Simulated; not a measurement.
Runs of the program on GdO. Symmetry: F-43m, No. 216, cubic system. Conventional cell: a = 5.400 Å, b = 5.400 Å, c = 5.400 Å, α = 90.00°, β = 90.00°, γ = 90.00°. Around Gd (site symmetry -43m) lie 4 O at 2.34 Å. Around O (site symmetry -43m) lie 4 Gd at 2.34 Å.

| task | level | spin | U | points for each segment of the path | hubbard projectors | double counting | gap on the mesh (eV) | pressure (GPa) | moment (μB) |
| --- | --- | --- | --- | --- | --- | --- | --- | --- | --- |
| band structure | PBEsol | non-collinear, ferromagnetic start, SOC | - | 14 | - | - | none | -4.6 | 7.46 |
| projected density of states | PBEsol+U | collinear, ferromagnetic start | Gd f U = 8 eV | - | ortho-atomic (the default) | fll (the default) | none | -3.7 | 7.93 |
| projected density of states | PBEsol | collinear, ferromagnetic start | - | - | - | - | none | -4.5 | 7.51 |
| projected density of states | PBEsol+U | collinear, ferromagnetic start | Gd f U = 3 eV | - | ortho-atomic (the default) | fll (the default) | none | (a) | 7.85 |
| projected density of states | PBEsol+U | collinear, ferromagnetic start | Gd f U = 6 eV | - | ortho-atomic (the default) | fll (the default) | none | -3.9 | (b) |
| projected density of states | PBEsol+U | collinear, ferromagnetic start | Gd f U = 5 eV | - | ortho-atomic (the default) | fll (the default) | none | -4.1 | 7.91 |
| projected density of states | PBEsol+U | collinear, ferromagnetic start | Gd f U = 1 eV | - | ortho-atomic (the default) | fll (the default) | none | -4.5 | 7.68 |
| projected density of states | PBEsol+U | collinear, ferromagnetic start | Gd f U = 4 eV | - | ortho-atomic (the default) | fll (the default) | none | -4.2 | 7.88 |

Alike in all rows: potentials or basis built-in PAW; cell as given; k mesh 9 × 9 × 9; cutoff (eV) 420; smearing fermi-dirac 0.05 eV.

Estimate the missing entries.

(a) -4.3; (b) 7.92.

Caveats: a cell with one magnetic atom can't hold antiferromagnetic order, which such compounds often take; the PAW data sets come from PBE, with cores solved anew for the run's functional, which leaves a small shift of forces and pressure; spin-orbit coupling is left out, which moves the levels of the heavy elements (some runs); the magnetic or orbital state may not be the lowest (some runs); without U or exact exchange the f levels are misplaced, which can close gaps and shift moments and volumes (some runs); the thresholds are loose for stress (some runs).

A k mesh can miss the band edges, and rows without SOC leave out spin-orbit coupling on Gd.

A gap of «none» marks a metal or a gap under the smearing width.

Run times: 8 timed runs behind this (inputs of 2 atoms) took 8.7 to 58 s of wall time each (median 9 s), on 2 threads of AMD EPYC 7R43 (Zen 3). For example: PBEsol band structure with spin-orbit coupling, 58 s. Launch command: `dft run input.yaml --threads 2 --pin off --max-ram 5632MiB --backend cpu --events-out ev --progress --plain --runs-dir out`. The hosts were shared, and the program was a development build.
